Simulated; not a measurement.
# CsRb2AlF6 (Fm-3m): single point in Python

What energy and properties does CsRb2AlF6 (Fm-3m) have at the given structure? Wanted for CsRb2AlF6 (Fm-3m): a single point.

All numbers are computed with the Python package of the program. Level of theory: DFT PBEsol+D4, plane waves, PAW.

## 1. The structure

The structure is cubic, space group Fm-3m (No. 225). The conventional cell has a = 9.292 Å, b = 9.292 Å, c = 9.292 Å, α = 90.00°, β = 90.00°, γ = 90.00°. Cs (site symmetry m-3m) is surrounded by 6 F at 2.80 Å. Rb (site symmetry -43m) is surrounded by 12 F at 3.32 Å. Around Al (site symmetry m-3m) lie 6 F at 1.84 Å. F (site symmetry 4mm) is surrounded by 1 Al at 1.84 Å.

No structure file is read: the coordinates are typed or built in the script.

## 2. The code

scf_csrb2alf6.py reads:

```python
"""Single point of CsRb2AlF6."""

import warnings

import dft as az
import numpy as np

DISPERSION = "d4"
KGRID = (3, 3, 3)
FILLING = "fixed"


def main() -> None:
    warnings.simplefilter("ignore", az.DeckWarning)

    xtal = (
        az.Lattice.of((0.0, 4.645963, 4.645963), (4.645963, 0.0, 4.645963), (4.645963, 4.645963, 0.0))
        .atom("Cs", (0.5, 0.5, 0.5))
        .atom("Rb", (0.75, 0.75, 0.75))
        .atom("Rb", (0.25, 0.25, 0.25))
        .atom("Al", (0.0, 0.0, 0.0))
        .atom("F", (0.801865, 0.198135, 0.198135))
        .atom("F", (0.198135, 0.198135, 0.801865))
        .atom("F", (0.198135, 0.801865, 0.801865))
        .atom("F", (0.198135, 0.801865, 0.198135))
        .atom("F", (0.801865, 0.198135, 0.801865))
        .atom("F", (0.801865, 0.801865, 0.198135))
    )

    # settings of the run
    calc = xtal.calculation()
    calc = calc.functional(az.Functional.PBESOL, dispersion=DISPERSION).basis(35 * az.Ry)
    calc = calc.kpoints(*KGRID)
    calc = calc.occupations(FILLING).compute(density_of_states={"energy_step": 0.1, "method": "smearing", "broadening_width": 0.1, "projected": True}, stress=True)
    def show(event):
        row = event["data"]
        if event["event"] == "scf_iter" and row.get("harris_foulkes_ev") is not None:
            print(f"  iteration {row['iter']:3d}  Harris-Foulkes {row['harris_foulkes_ev']:.5f} eV  residual {row['dr2_ev']:.2e}")


    result = calc.session().plan().execute(on_event=show)
    rep = result.report

    for key in ("converged", "n_iterations", "n_electrons", "n_kpoints", "n_pw", "n_symmetry_ops", "free_energy_ev", "fermi_energy_ev"):
        print(f"{key:18s} {rep[key]}")

    dos = result.density_of_states()
    energy = np.asarray(dos.energies_ev) - dos.fermi_ev
    projected = result.projected_density_of_states()
    # electrons in each projected shell, from the curves below the Fermi level
    step = energy[1] - energy[0]
    for index, site in enumerate(projected.sites):
        for shell in site.shells:
            curve = sum(np.sum(part.g_bin_mean_per_ev, axis=0) for part in shell.curves)
            print(f"site {index} {site.species:2s} {shell.label:3s} filled {curve[energy <= 0].sum() * step:7.3f}  at E_F {np.interp(0, energy, curve):7.3f} /eV")

    # principal values and the von Mises stress of the deviator
    principal = np.linalg.eigvalsh(np.array(rep["stress_gpa"]))
    mises = np.sqrt(0.5 * sum((principal[i] - principal[i - 1]) ** 2 for i in range(3)))
    print("principal stresses (GPa, compression positive):", np.round(principal, 3))
    print(f"mean {principal.mean():.3f} GPa, von Mises {mises:.3f} GPa, PV = {principal.mean() * rep['setup']['cell_volume_ang3'] / 160.21766:.4f} eV")


if __name__ == "__main__":
    main()
```

## 3. The run

Launch:

```bash
$ python scf_csrb2alf6.py
```

What it wrote:

```text
  iteration   1  Harris-Foulkes -17361.76938 eV  residual 1.13e-01
  iteration   2  Harris-Foulkes -17361.73750 eV  residual 2.62e-03
  iteration   3  Harris-Foulkes -17361.73713 eV  residual 4.25e-04
  iteration   4  Harris-Foulkes -17361.73730 eV  residual 7.66e-06
  iteration   5  Harris-Foulkes -17361.73716 eV  residual 5.15e-07
  iteration   6  Harris-Foulkes -17361.73716 eV  residual 4.15e-08
converged          True
n_iterations       6
n_electrons        72.0
n_kpoints          4
n_pw               4693
n_symmetry_ops     48
free_energy_ev     -17361.737162507026
fermi_energy_ev    1.4357889664309296
site 0 Cs 5S  filled   1.909  at E_F   0.000 /eV
site 0 Cs 6S  filled   0.208  at E_F   0.000 /eV
site 0 Cs 5P  filled   5.930  at E_F   0.110 /eV
site 1 Rb 4S  filled   1.951  at E_F   0.000 /eV
site 1 Rb 5S  filled   0.192  at E_F   0.002 /eV
site 1 Rb 4P  filled   5.966  at E_F   0.005 /eV
site 2 Rb 4S  filled   1.951  at E_F   0.000 /eV
site 2 Rb 5S  filled   0.192  at E_F   0.002 /eV
site 2 Rb 4P  filled   5.966  at E_F   0.005 /eV
site 3 Al 3S  filled   0.492  at E_F   0.000 /eV
site 3 Al 3P  filled   1.176  at E_F   0.001 /eV
site 4 F  2S  filled   1.866  at E_F   0.000 /eV
site 4 F  2P  filled   5.627  at E_F   3.903 /eV
site 5 F  2S  filled   1.866  at E_F   0.000 /eV
site 5 F  2P  filled   5.627  at E_F   3.903 /eV
site 6 F  2S  filled   1.866  at E_F   0.000 /eV
site 6 F  2P  filled   5.627  at E_F   3.903 /eV
site 7 F  2S  filled   1.866  at E_F   0.000 /eV
site 7 F  2P  filled   5.627  at E_F   3.903 /eV
site 8 F  2S  filled   1.866  at E_F   0.000 /eV
site 8 F  2P  filled   5.627  at E_F   3.903 /eV
site 9 F  2S  filled   1.866  at E_F   0.000 /eV
site 9 F  2P  filled   5.627  at E_F   3.903 /eV
principal stresses (GPa, compression positive): [-2.378 -2.378 -2.378]
mean -2.378 GPa, von Mises 0.000 GPa, PV = -2.9763 eV
```

Run time: 1.8 s. Hardware: 1 thread of AMD EPYC 9R45 (Zen 5), shared host; peak memory 0.54 GiB.

Lines on the test bed's own set-up are left out of the output.

## 4. What the engine kept of the run

The report of the run holds:

```
                                                                  item         value
                                                     SCF cycles in all             6
                                                       k-points solved             4
                                                           plane waves          4693
                                                                 bands            46
                                                     valence electrons            72
                                                      free energy (eV)  -17361.73716
                                                      Fermi level (eV)         1.436
lowest empty less highest filled level on the mesh, by band count (eV)         5.710
                              pressure (GPa; positive when compressed)         -2.38
```

## 5. The density of states that the run wrote

From dos.tsv among the run's results, states per cell in windows of 2 eV from the Fermi level (on a coarse mesh the curve is spiky, and it ends where the bands solved end):

| from | to | states |
| --- | --- | --- |
| -10 | -8 | 0.24 |
| -8 | -6 | 11.76 |
| -6 | -4 | 6.00 |
| -4 | -2 | 7.61 |
| -2 | 0 | 27.65 |
| 0 | 2 | 0.74 |
| 2 | 4 | 0.00 |
| 4 | 6 | 0.07 |
| 6 | 8 | 3.25 |

## 6. The same input on the command line

Run from a file, the same calculation prints its log.

input.yaml reads:

```yaml
crystal:
  lattice:
    - [0.0, 4.645963, 4.645963]
    - [4.645963, 0.0, 4.645963]
    - [4.645963, 4.645963, 0.0]
  atoms:
    - { symbol: Cs, position: [0.5, 0.5, 0.5] }
    - { symbol: Rb, position: [0.75, 0.75, 0.75] }
    - { symbol: Rb, position: [0.25, 0.25, 0.25] }
    - { symbol: Al, position: [0.0, 0.0, 0.0] }
    - { symbol: F, position: [0.801865, 0.198135, 0.198135] }
    - { symbol: F, position: [0.198135, 0.198135, 0.801865] }
    - { symbol: F, position: [0.198135, 0.801865, 0.801865] }
    - { symbol: F, position: [0.198135, 0.801865, 0.198135] }
    - { symbol: F, position: [0.801865, 0.198135, 0.801865] }
    - { symbol: F, position: [0.801865, 0.801865, 0.198135] }
basis:
  ecutwfc: 476.1992593048
kpoints:
  mp_grid: { grid: [3, 3, 3] }
hamiltonian:
  xc: pbesol
  dispersion: d4
scf:
  occupations: { method: fixed }
output:
  dos: { de: 0.1, method: { smearing: { sigma: 0.1 } }, projected: true }
  stress: true
```

Launch:

```bash
$ dft run input.yaml --threads 1 --pin off --max-ram 3072MiB --backend cpu --events-out ev --progress --plain --runs-dir out
```

What it wrote (excerpt; [...] marks lines left out):

```text
Warning: RAYON_NUM_THREADS=1 ignored (pool sized by the plan → 1); use --threads N
[...]
Pseudopotentials: kind: paw
Pseudopotential: Cs, paw, valence charge 9, recommended cutoff 420 eV (normal), Cs.paw
Pseudopotential: Rb, paw, valence charge 9, recommended cutoff 420 eV (normal), Rb.paw
Pseudopotential: Al, paw, valence charge 3, recommended cutoff 420 eV (normal), Al.paw
Pseudopotential: F, paw, valence charge 7, recommended cutoff 420 eV (normal), F.paw
Functional definition: PBEsol
[...]
Crystal: 10 atoms, lattice volume = 200.566 Å³
Basis set: ecut = 476.1992593048 eV, 4693 PW (Γ)
Bands: 46, of which v1, the nominal top of the filled ones, is band 36 counted from 1 (35 counted from 0)
Symmetry: 48 space group operations
Space group: Fm-3m (ITA 225), of the structure as read, at distance tolerance 5.9e-5 Å
k-points: 4 of 27
[...]
SCF iter   1: F=—  HF=-17361.769380 eV  |F-HF|=—  |Δ(HF+E_count)|=         —  Δρ=9.41e-3  dr2=1.13e-1  ethr=1.77e-3  ⟨swp⟩=5.0  Hψ=724  notcnv=0  defer=23
[...]
SCF iter   6: F=-17361.737163 eV  HF=-17361.737162 eV  |F-HF|=8.07e-9  |Δ(HF+E_count)|=   4.85e-7  Δρ=4.28e-6  dr2=4.16e-8  ethr=1.39e-10  ⟨swp⟩=15.0  Hψ=1134  notcnv=0
[...]
SCF converged after 6 iterations
Free energy (F): -17361.737163 eV
[...]
E sigma→0 (E₀):  -17361.737163 eV
Fermi energy:    1.435789 eV
[...]
--- Stress (GPa, compression-positive) ---
       -2.377522       0.000000      -0.000000
        0.000000      -2.377522      -0.000000
       -0.000000      -0.000000      -2.377522
  P = ⅓ Tr σ = -2.3775 GPa (-23.775 kbar)
--- Band table (eV) ---
[...]
```

It took 1.8 s on 1 thread of AMD EPYC 9R45 (Zen 5), shared host; peak memory 0.51 GiB.

Script and command line differ by 0.000 meV in the energy.

## 7. Outcome

| quantity | value |
| --- | --- |
| free energy | -17361.7372 eV (-1736.1737 eV/atom) |
| gap on the mesh | 5.71 eV |
| pressure | -2.38 GPa |

What this shows: On the mesh the gap is 5.71 eV; the true edges may lie between its points. Spin-orbit coupling is missing; it shifts edges that sit on the heavy atoms' p or d states. The pressure of -2.4 GPa means that the cell would shrink if relaxed at this level. Along an axis with an odd division the mesh misses the point at one half; a gap read on a finite mesh is an upper bound on this functional's gap. With fixed filling the reported Fermi level is the top filled level among the k-points of the SCF. The zero of the levels is a convention of the potentials, so an absolute Fermi energy is no work function. Projections exist only for the shells that the potentials hold, some of them semicore, and samples at single energies can miss narrow peaks. The empty d shell of the heavier alkali and alkaline-earth atoms, which makes much of a conduction band, may have no channel. The crystal has a gap of about 5.71 eV on the mesh; any density of states at or just above the Fermi level is the tail of the broadening. The structure comes from a database of computed cells and needn't be a stable or known phase. The density of states is complete only as far up as bands were computed.
